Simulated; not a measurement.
**Ti in [Ar] 3d2 4s2: an all-electron calculation**

Wanted: eigenvalues, radial structure and energy terms of neutral titanium.

The numbers are computed with a radial shooting solver on a logarithmic mesh, Libxc functionals (non-relativistic Kohn-Sham, PBE, spin-polarised, spherical densities, point nucleus; open shells are filled with parallel spins first), except any that are marked as measured or tabulated.

## Step 1: Starting point

- element: titanium (Z = 22)
- charge: 0
- electrons: 22
- configuration: [Ar] 3d2 4s2

The outer shells:

Ti
```
[Ar] core
3d [↑ ][↑ ][  ][  ][  ]
4s [↑↓]
```

## Step 2: Self-consistent calculation

Input:

```text
Z 22
configuration [Ar] 3d2 4s2
relativity non-relativistic
functional pbe,pbe
spin polarised
nucleus point
```

Started as:

```
python run_ks.py task.json out
```

All runs below come from this command, one after another.

Q: Predict the outcome of this run.

The runs gave:

| quantity | value |
| --- | --- |
| total energy | -849.10904 hartree |
| exchange-correlation share of it | 4.91 % |
| −T/E | 0.9991 |
| highest occupied level | 4s down, -4.142 eV |
| most extended occupied level | 4s down, <r> = 3.63 bohr |
| radius at density 0.001 e/bohr³ | 4.85 bohr |
| maxima of the radial density | 3 |
| ionisation energy, NIST | 6.828 (exp.) eV |

What this shows: The radial density shows 3 maxima for 4 occupied principal shells; where shells overlap, one shows as a shoulder or not at all. The ratio −T/E is 0.9991; for a non-relativistic Coulomb system it is 1 up to the kinetic part of correlation. The top level binds by 4.142 eV, 61 % of the NIST ionisation energy of 6.828 eV; the potential of a semilocal functional falls off too fast, so its top eigenvalue is too shallow. Open shells are spherical and high-spin; term and fine-structure splittings are not resolved.

**Sources of the measured values.**

NIST reports: ionisation energy of Ti 6.82812 eV.

The run behind this took 0.19 s of wall time on one thread (processor not recorded).
